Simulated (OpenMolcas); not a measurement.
# Os²⁺ among point charges: CASSCF and CASPT2 levels and susceptibility

How does a field of 2 point charges split the states of Os²⁺, and what χT follows?

The numbers are computed with OpenMolcas 26.06 (state-averaged CASSCF and CASPT2, spin-orbit coupling by RASSI with atomic mean-field integrals), except any that are marked as measured or tabulated.

**1. Starting point**

- Species: Os²⁺ (osmium, Z = 76, 74 electrons)
- Basis: ANO-RCC-VTZP [8s7p5d3f2g1h], 104 functions
- Scalar Hamiltonian: DKH2, point nucleus
- Inactive shells: 1s 2s 2p 3s 3p 3d 4s 4p 4d 4f 5s 5p
- Active space: 6 electrons in 5 orbitals (5d)
- Some configurations of this space: 5d6
- Orbitals: optimised for each spin and parity, averaged over all roots

Outer shells as boxes (Hund's rule):

5d6
```
5d [↑↓][↑ ][↑ ][↑ ][↑ ]
```

The ion sits among 2 point charges of -1.3 e arranged as a linear pair (D∞h), 2 Å from the ion.

Each step is its own input file, run in one work folder so that later steps find the files of earlier ones. Labels, J, g values, rates, χT and fits are worked out afterwards by a script from the matrices that RASSI stores. The input lists half of the charges; inversion (Group=XYZ) makes the rest.

**2. Basis and integrals**

a.inp reads:

```
&GATEWAY
Coord
1

Os 0.0 0.0 0.0
Basis=ANO-RCC-VTZP
Group=XYZ
NoMove
AngMom=0.0 0.0 0.0
AMFI
XField
1 Angstrom 0
0.000000 0.000000 2.000000 -1.300000
&SEWARD
```

Started as:

```sh
OMP_NUM_THREADS=1 MOLCAS_MEM=1689 MOLCAS_PROJECT=a pymolcas a.inp > a.log
```

Standard output:

```text
Basis set label: OS.ANO-RCC...8S7P5D3F2G1H.

      Electronic valence basis set:
      ------------------
      Associated Effective Charge  76.000000 au
      Associated Actual Charge     76.000000 au
      Nuclear Model: Point charge

      Shell  nPrim  nBasis  Cartesian Spherical Contaminant
         s      24       8        X
         p      21       7        X
         d      15       5                 X
         f      11       3                 X
         g       4       2                 X
         h       2       1                 X
                  Relativistic Douglas-Kroll-Hess integrals:
                    - DKH order of Hamiltonian: 2
                    - DKH order of Properties : 0
                  Atomic mean-field integrals
```

**3. Reference wave functions, quintets of even parity, 5 roots**

a.inp reads:

```
&RASSCF
FileOrb=start.orb
Symmetry=1
Spin=5
nActEl=6 0 0
Inactive=15 19
Ras2=5 0
CIRoot=5 5 1
SDav=5
CIMx=300
Iter=120 100
PrWF=0.3
OrbListing=Nothing
MaxOrb=0
>>> COPY $Project.JobIph JOB001
```

start.orb holds the contracted functions of the basis, ordered by shell, or the orbitals of the step before.

Standard output, shortened:

```text
[...]
      Number of active orbitals                  5
[...]
      Spin quantum number                      2.0
[...]
      Active orbitals                            5   0
[...]
      Number of CSFs                             5
      Number of root(s) required                 5
[...]
      Convergence after 12 iterations
[...]
      Natural orbitals and occupation numbers for root  1
      sym 1:   2.000000   1.000000   1.000000   1.000000   1.000000
      Natural orbitals and occupation numbers for root  2
      sym 1:   1.000000   1.000000   1.000000   1.000000   2.000000
      Natural orbitals and occupation numbers for root  3
      sym 1:   1.000000   2.000000   1.000000   1.000000   1.000000
::    RASSCF root number  1 Total energy: -17238.21854094
::    RASSCF root number  2 Total energy: -17238.21854094
::    RASSCF root number  3 Total energy: -17238.19497053
::    RASSCF root number  4 Total energy: -17238.19128109
::    RASSCF root number  5 Total energy: -17238.19128109
```

**4. CASSCF: triplets of even parity, 45 roots**

a.inp reads:

```
&RASSCF
FileOrb=start.orb
Symmetry=1
Spin=3
nActEl=6 0 0
Inactive=15 19
Ras2=5 0
CIRoot=45 45 1
SDav=45
CIMx=300
Iter=120 100
PrWF=0.3
OrbListing=Nothing
MaxOrb=0
>>> COPY $Project.JobIph JOB002
```

Standard output, shortened:

```text
[...]
      Number of active orbitals                  5
[...]
      Spin quantum number                      1.0
[...]
      Active orbitals                            5   0
[...]
      Number of CSFs                            45
      Number of root(s) required                45
[...]
      Convergence after 12 iterations
[...]
      Natural orbitals and occupation numbers for root  1
      sym 1:   1.620289   1.032302   0.694819   1.032302   1.620289
      Natural orbitals and occupation numbers for root  2
      sym 1:   1.959384   1.007307   1.010853   1.007307   1.015150
      Natural orbitals and occupation numbers for root  3
      sym 1:   1.015150   1.007307   1.010853   1.007307   1.959384
::    RASSCF root number  1 Total energy: -17238.16829777
::    RASSCF root number  2 Total energy: -17238.15481759
::    RASSCF root number  3 Total energy: -17238.15481759
[...]
::    RASSCF root number 27 Total energy: -17238.10285362
::    RASSCF root number 28 Total energy: -17238.09233891
::    RASSCF root number 29 Total energy: -17238.09191788
::    RASSCF root number 30 Total energy: -17238.08883713
```

**5. Reference wave functions, singlets of even parity, 50 roots**

a.inp reads:

```
&RASSCF
FileOrb=start.orb
Symmetry=1
Spin=1
nActEl=6 0 0
Inactive=15 19
Ras2=5 0
CIRoot=50 50 1
SDav=50
CIMx=300
Iter=120 100
PrWF=0.3
OrbListing=Nothing
MaxOrb=0
>>> COPY $Project.JobIph JOB003
```

Standard output, shortened:

```text
[...]
      Number of active orbitals                  5
[...]
      Spin quantum number                      0.0
[...]
      Active orbitals                            5   0
[...]
      Number of CSFs                            50
      Number of root(s) required                50
[...]
      Convergence after 11 iterations
[...]
      Natural orbitals and occupation numbers for root  1
      sym 1:   1.844841   1.000226   0.706728   1.447978   1.000226
      Natural orbitals and occupation numbers for root  2
      sym 1:   1.000226   1.844841   0.706728   1.447978   1.000226
      Natural orbitals and occupation numbers for root  3
      sym 1:   1.618189   1.130605   0.502412   1.618189   1.130605
::    RASSCF root number  1 Total energy: -17238.12275498
::    RASSCF root number  2 Total energy: -17238.12275498
::    RASSCF root number  3 Total energy: -17238.12028392
[...]
::    RASSCF root number 27 Total energy: -17238.06568065
::    RASSCF root number 28 Total energy: -17238.06132325
::    RASSCF root number 29 Total energy: -17238.06132325
::    RASSCF root number 30 Total energy: -17238.04363821
```

**6. RASSI: spin-orbit coupling between the states**

a.inp reads:

```
&RASSI
NrOfJobIphs=3 5 45 50
1 2 3 4 5
1 2 3 4 5 6 7 8 9 10 11 12 13 14 15 16 17 18 19 20 21 22 23 24 25 26 27
28 29 30 31 32 33 34 35 36 37 38 39 40 41 42 43 44 45
1 2 3 4 5 6 7 8 9 10 11 12 13 14 15 16 17 18 19 20 21 22 23 24 25 26 27
28 29 30 31 32 33 34 35 36 37 38 39 40 41 42 43 44 45 46 47 48 49 50
IphNames
JOB001
JOB002
JOB003
EJob
SpinOrbit
DIPRint=1.0
SOCoupling=1000.0
Subsets=2
Property=9
'ANGMOM' 1 'ANGMOM' 2 'ANGMOM' 3 'MLTPL  1' 1 'MLTPL  1' 2 'MLTPL  1' 3
'AMFI' 1 'AMFI' 2 'AMFI' 3
SOProperty=3
'ANGMOM' 1 'ANGMOM' 2 'ANGMOM' 3
```

Started as:

```sh
OMP_NUM_THREADS=1 MOLCAS_MEM=1689 MOLCAS_PROJECT=a pymolcas a.inp > a.log
```

Standard output, shortened:

```text
SPIN-FREE ENERGIES:
  (Shifted by EMIN (a.u.) =     -17238.2185409377)
 SF State       Relative EMIN(au)   Rel lowest level(eV)    D:o, cm**(-1)      L_eff
     1             0.0000000000        0.0000000000              0.0000         2.0
     2             0.0000000000        0.0000000000              0.0000         2.0
     3             0.0235704083        0.6413834833           5173.1067         1.6
     4             0.0272598517        0.7417783534           5982.8459         1.8
     5             0.0272598517        0.7417783534           5982.8459         1.8
     6             0.0502431704        1.3671863150          11027.1013         2.0
     7             0.0637233445        1.7340005410          13985.6576         3.8
     8             0.0637233445        1.7340005410          13985.6576         3.8
     9             0.0664537879        1.8082996902          14584.9206         4.1
    10             0.0664537884        1.8082997044          14584.9207         4.1
[...]
Eigenvalues of complex Hamiltonian:
   -----------------------------------
  (Shifted by EMIN (a.u.) =     -17238.2185409377)
 SO State       Relative EMIN(au)   Rel lowest level(eV)    D:o, cm**(-1)     J-value
     1            -0.0235386757        0.0000000000              0.0000         1.6
     2            -0.0235386757        0.0000000000              0.0000         1.6
     3            -0.0179598795        0.1518067780           1224.4042         2.6
     4            -0.0179598795        0.1518067780           1224.4042         2.6
     5            -0.0117710570        0.3202132176           2582.6938         3.0
     6            -0.0117710570        0.3202132176           2582.6938         3.0
     7            -0.0054867751        0.4912172394           3961.9342         3.1
     8            -0.0054867752        0.4912172374           3961.9342         3.1
     9            -0.0018404435        0.5904389774           4762.2115         2.7
    10             0.0032815811        0.7298163674           5886.3660         3.1
    11             0.0036911727        0.7409619226           5976.2609         2.1
[...]
```

These steps took 22 s in all on 1 thread, shared host.

Spin-free states, with their symmetry labels:

```
 state  degeneracy  E (cm-1)  free-ion L (%)
5Delta           2         0         D (100)
5Sigma           1      5173         D (100)
   5Pi           2      5983         D (100)
3Sigma           1     11027          P (66)
3Delta           2     13986          H (40)
   3Pi           2     14585          H (67)
  3Phi           2     14924          F (48)
3Sigma           1     16575          H (75)
3Gamma           2     17113          G (67)
   3Pi           2     18641          D (48)
  3Phi           2     19278          H (77)
3Delta           2     20344          H (52)
1Delta           2     21023          D (62)
1Sigma           1     21565          I (48)
3Sigma           1     21795          D (66)
   1Pi           2     22359          I (62)
3Gamma           2     22829          H (67)
   3Pi           2     23120          F (59)
1Delta           2     24069          I (69)
    3H           2     24078         H (100)
   3Pi           2     24794          G (65)
3Delta           2     25390          G (49)
  1Phi           2     26268          I (69)
1Sigma           1     26341          I (42)
```

With spin-orbit coupling:

```csv
E (cm-1),Degeneracy,2S+1,g
0.0,2,5,0.00 0.00 11.80
1224,2,5,0.00 0.00 8.13
2583,2,5,0.00 0.00 4.44
3962,2,5,0.00 0.00 0.79
4762,1,5,
5886,1,5,
5976,1,5,
6435,2,5,0.00 0.00 2.97
7306,2,5,0.00 0.00 6.47
8187,2,5,0.00 0.00 9.43
9941,2,5,0.00 0.00 5.02
10322,2,5,0.00 0.00 6.76
10736,1,5,
10847,1,5,
11161,2,5,0.00 0.00 2.65
14715,2,3,0.00 0.00 9.66
15075,1,3,
15128,2,3,0.00 0.00 8.05
16053,2,3,0.00 0.00 3.89
16413,2,3,0.00 0.00 5.36
17491,2,3,0.00 0.00 4.61
17638,1,3,
17775,2,3,0.00 0.00 2.08
18173,2,3,0.00 0.00 11.89
```

The table of states holds 24 of 58 computed; the rest, higher up, is left out. Principal g values are given for doublets only; a zero marks a field direction without first-order Zeeman splitting.

Powder χT (cm³ K/mol): 4.36 at 2 K, 4.36 at 5 K, 4.37 at 10 K, 4.38 at 20 K, 4.42 at 50 K, 4.49 at 100 K, 4.56 at 150 K, 4.62 at 200 K, 4.69 at 250 K, 4.75 at 300 K.

**7. CASPT2: IPEA 0.25, imaginary shift 0.1 (closed shells correlated: 5s 5p)**

a.inp reads:

```
>>> COPY JOB001 $Project.JobIph
&CASPT2
Multistate=5 1 2 3 4 5
NoMult
Frozen=14 16
IPEA=0.25
Imaginary=0.1
MaxIter=60
WThr=0.0 0.3 0.05
PrWF=0.5
NoMix
>>> COPY JOB002 $Project.JobIph
&CASPT2
Multistate=45 1 2 3 4 5 6 7 8 9 10 11 12 13 14 15 16 17 18 19 20 21 22
23 24 25 26 27 28 29 30 31 32 33 34 35 36 37 38 39 40 41 42 43 44 45
NoMult
Frozen=14 16
IPEA=0.25
Imaginary=0.1
MaxIter=60
WThr=0.0 0.3 0.05
PrWF=0.5
NoMix
>>> COPY JOB003 $Project.JobIph
&CASPT2
Multistate=50 1 2 3 4 5 6 7 8 9 10 11 12 13 14 15 16 17 18 19 20 21 22
23 24 25 26 27 28 29 30 31 32 33 34 35 36 37 38 39 40 41 42 43 44 45 46
47 48 49 50
NoMult
Frozen=14 16
IPEA=0.25
Imaginary=0.1
MaxIter=60
WThr=0.0 0.3 0.05
PrWF=0.5
NoMix
```

Standard output, shortened:

```text
[...]
      Active orbitals                            5   0
[...]
      E2 (Variational):          -0.3589044796
      Total energy:          -17238.5774454174
[...]
::    CASPT2 Root  1     Total energy: -17238.57744542
::    CASPT2 Root  2     Total energy: -17238.57737286
[...]
::    CASPT2 Root 27     Total energy: -17238.45124821
::    CASPT2 Root 28     Total energy: -17238.42963663
::    CASPT2 Root 29     Total energy: -17238.42965983
::    CASPT2 Root 30     Total energy: -17238.42948348
```

This run: 26 s of run time, 1 thread, shared host.

SS-CASPT2: lowest energy less the reference's lowest, -0.3589 hartree; reference weights 0.905 to 0.936.

States without spin-orbit coupling:

```
 state  degeneracy  E (cm-1)  free-ion L (%)
5Delta           2         0         D (100)
5Sigma           1      2966         D (100)
   5Pi           2      6328         D (100)
3Sigma           1      8924          P (66)
3Delta           2     12085          H (40)
   3Pi           2     12085          H (67)
3Sigma           1     14340          H (75)
  3Phi           2     14479          F (48)
3Gamma           2     14698          G (67)
  3Phi           2     15120          H (77)
   3Pi           2     15652          D (48)
3Sigma           1     16923          D (66)
3Delta           2     17150          H (52)
1Delta           2     17298          D (62)
3Gamma           2     18542          H (67)
1Sigma           1     18916          I (48)
   1Pi           2     19084          I (62)
1Sigma           1     19603          I (42)
   3Pi           2     19726          G (65)
   3Pi           2     19946          F (59)
1Delta           2     20514          I (69)
  1Phi           2     21694          I (69)
3Delta           2     21766          G (49)
   1Pi           2     21921          G (43)
```

With spin-orbit coupling:

```json
{"E (cm-1)": "0", "Degeneracy": "2", "2S+1": "5", "g": "0.00 0.00 11.76"}
{"E (cm-1)": "1140", "Degeneracy": "2", "2S+1": "5", "g": "0.00 0.00 8.09"}
{"E (cm-1)": "2400", "Degeneracy": "2", "2S+1": "5", "g": "0.00 0.00 4.63"}
{"E (cm-1)": "3600", "Degeneracy": "2", "2S+1": "5", "g": "0.00 0.00 1.56"}
{"E (cm-1)": "4040", "Degeneracy": "1", "2S+1": "5", "g": ""}
{"E (cm-1)": "4180", "Degeneracy": "1", "2S+1": "5", "g": ""}
{"E (cm-1)": "4930", "Degeneracy": "2", "2S+1": "5", "g": "0.00 0.00 2.54"}
{"E (cm-1)": "5870", "Degeneracy": "1", "2S+1": "5", "g": ""}
{"E (cm-1)": "6050", "Degeneracy": "2", "2S+1": "5", "g": "0.00 0.00 6.79"}
{"E (cm-1)": "8180", "Degeneracy": "2", "2S+1": "5", "g": "0.00 0.00 9.18"}
{"E (cm-1)": "9310", "Degeneracy": "2", "2S+1": "5", "g": "0.00 0.00 6.16"}
{"E (cm-1)": "9330", "Degeneracy": "2", "2S+1": "5", "g": "0.00 0.00 4.58"}
{"E (cm-1)": "10190", "Degeneracy": "1", "2S+1": "5", "g": ""}
{"E (cm-1)": "10670", "Degeneracy": "2", "2S+1": "5", "g": "0.00 0.00 2.36"}
{"E (cm-1)": "10710", "Degeneracy": "1", "2S+1": "5", "g": ""}
{"E (cm-1)": "13420", "Degeneracy": "1", "2S+1": "5", "g": ""}
{"E (cm-1)": "13420", "Degeneracy": "2", "2S+1": "3", "g": "0.00 0.00 8.05"}
{"E (cm-1)": "13760", "Degeneracy": "2", "2S+1": "3", "g": "0.00 0.00 9.33"}
{"E (cm-1)": "13790", "Degeneracy": "2", "2S+1": "3", "g": "0.00 0.00 5.35"}
{"E (cm-1)": "13990", "Degeneracy": "2", "2S+1": "3", "g": "0.00 0.00 3.65"}
{"E (cm-1)": "14750", "Degeneracy": "1", "2S+1": "3", "g": ""}
{"E (cm-1)": "15270", "Degeneracy": "2", "2S+1": "3", "g": "0.00 0.00 2.23"}
{"E (cm-1)": "15330", "Degeneracy": "2", "2S+1": "3", "g": "0.00 0.00 4.66"}
{"E (cm-1)": "15970", "Degeneracy": "2", "2S+1": "3", "g": "0.00 0.00 11.90"}
```

Powder χT (cm³ K/mol): 4.33 at 2 K, 4.33 at 5 K, 4.34 at 10 K, 4.35 at 20 K, 4.40 at 50 K, 4.47 at 100 K, 4.54 at 150 K, 4.61 at 200 K, 4.67 at 250 K, 4.74 at 300 K.

**8. The methods side by side**

A. CASSCF
B. SS-CASPT2, IPEA 0.25, imaginary shift 0.1 (closed shells correlated: 5s 5p)

```
method  ground state  first state of that spin (cm-1)  first gap with spin-orbit (cm-1)  χT at 300 K
     A        5Delta                      5Sigma 5173                            1224.4         4.75
     B        5Delta                      5Sigma 2966                            1141.1         4.74
```

**9. Summary of results**

```
                                            quantity                                                                        value
                                              method  SS-CASPT2, IPEA 0.25, imaginary shift 0.1 (closed shells correlated: 5s 5p)
                              spin-free ground state                                           5Delta, 2-fold in its orbital part
first state of the same spin within the active space                                                          5Sigma at 2970 cm⁻¹
                                        lowest level                                                2-fold, g = 0.00, 0.00, 11.76
                                          next level                                                                  1141.1 cm⁻¹
                                         χT at 300 K                                                               4.74 cm³ K/mol
                           effective moment at 300 K                                                                      6.16 μB
```

Cost by method:

```
                                              method  time of its own steps  time with the reference
                                           A. CASSCF                   22 s                     22 s
B. SS-CASPT2, IPEA 0.25, imaginary shift 0.1, +5s 5p                   26 s                     48 s
```

Times are of one thread on a shared host.

In words: The spin-free ground state (5Delta) comes to 100 % from free-ion D terms and keeps the highest spin of the shell. χT at 300 K is 4.74, against 3.01 cm³ K/mol for the spin alone, so orbital moment adds to it. An active space of the d shell alone favours high spin; real ions in strong fields can be low spin. CASPT2 does not keep the components of a term degenerate, and the means are used. The field of point charges can differ much from that of real complexes. With metal d orbitals alone active, the gaps between spin states are rough; where two lie within a few thousand cm-1, their order is open. This is an electrostatic model: the charges have no orbitals.
